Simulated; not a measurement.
# N in [He] 2s2 2p3: an all-electron calculation

What are the levels of neutral nitrogen, how large are its shells, and how does its energy divide?

The numbers are computed with a radial shooting solver on a logarithmic mesh, Libxc functionals (Dirac Kohn-Sham, XLYP, spin-unpolarised, spherical densities, finite nucleus; open shells are shared between the two j in proportion to 2j + 1), except any that are marked as measured or tabulated.

## Step 1: The atom as given

```
element            : nitrogen (Z = 7)
charge             : 0
electrons          : 7
configuration      : [He] 2s2 2p3
nuclear rms radius : 2.5582 fm
```

Outer shells as boxes (Hund's rule):

N
```
[He] core
2s [↑↓]
2p [↑ ][↑ ][↑ ]
```

## Step 2: Self-consistent calculation

Settings of this run:

```text
Z 7
configuration [He] 2s2 2p3
relativity Dirac
functional xlyp
spin unpolarised
j_filling average
nucleus finite rms 2.5582 fm
c 137.035999084
```

What does the calculation give?

**Answer**, as computed:

```
                        quantity                   value
                    total energy       -54.56078 hartree
exchange-correlation share of it                 12.24 %
                            −T/E                  0.9984
          highest occupied level        2p3/2, -7.102 eV
    most extended occupied level  2p3/2, <r> = 1.49 bohr
 radius at density 0.001 e/bohr³               3.49 bohr
    maxima of the radial density                       2
         ionisation energy, NIST        14.534 (exp.) eV
```

**Reading.** 2 principal shells are occupied and 2 maxima appear in the radial density. Minus the highest eigenvalue, 7.102 eV, is 49 % of the tabulated ionisation energy (14.534 eV); the potential of a semilocal functional falls off too fast, so its top eigenvalue is too shallow. Spin polarisation and multiplet splitting are left out.

**Sources of the measured values.**

NIST reports: ionisation energy of N 14.5341 eV.

Run time: the run behind this took 0.05 s on one thread (processor not recorded).
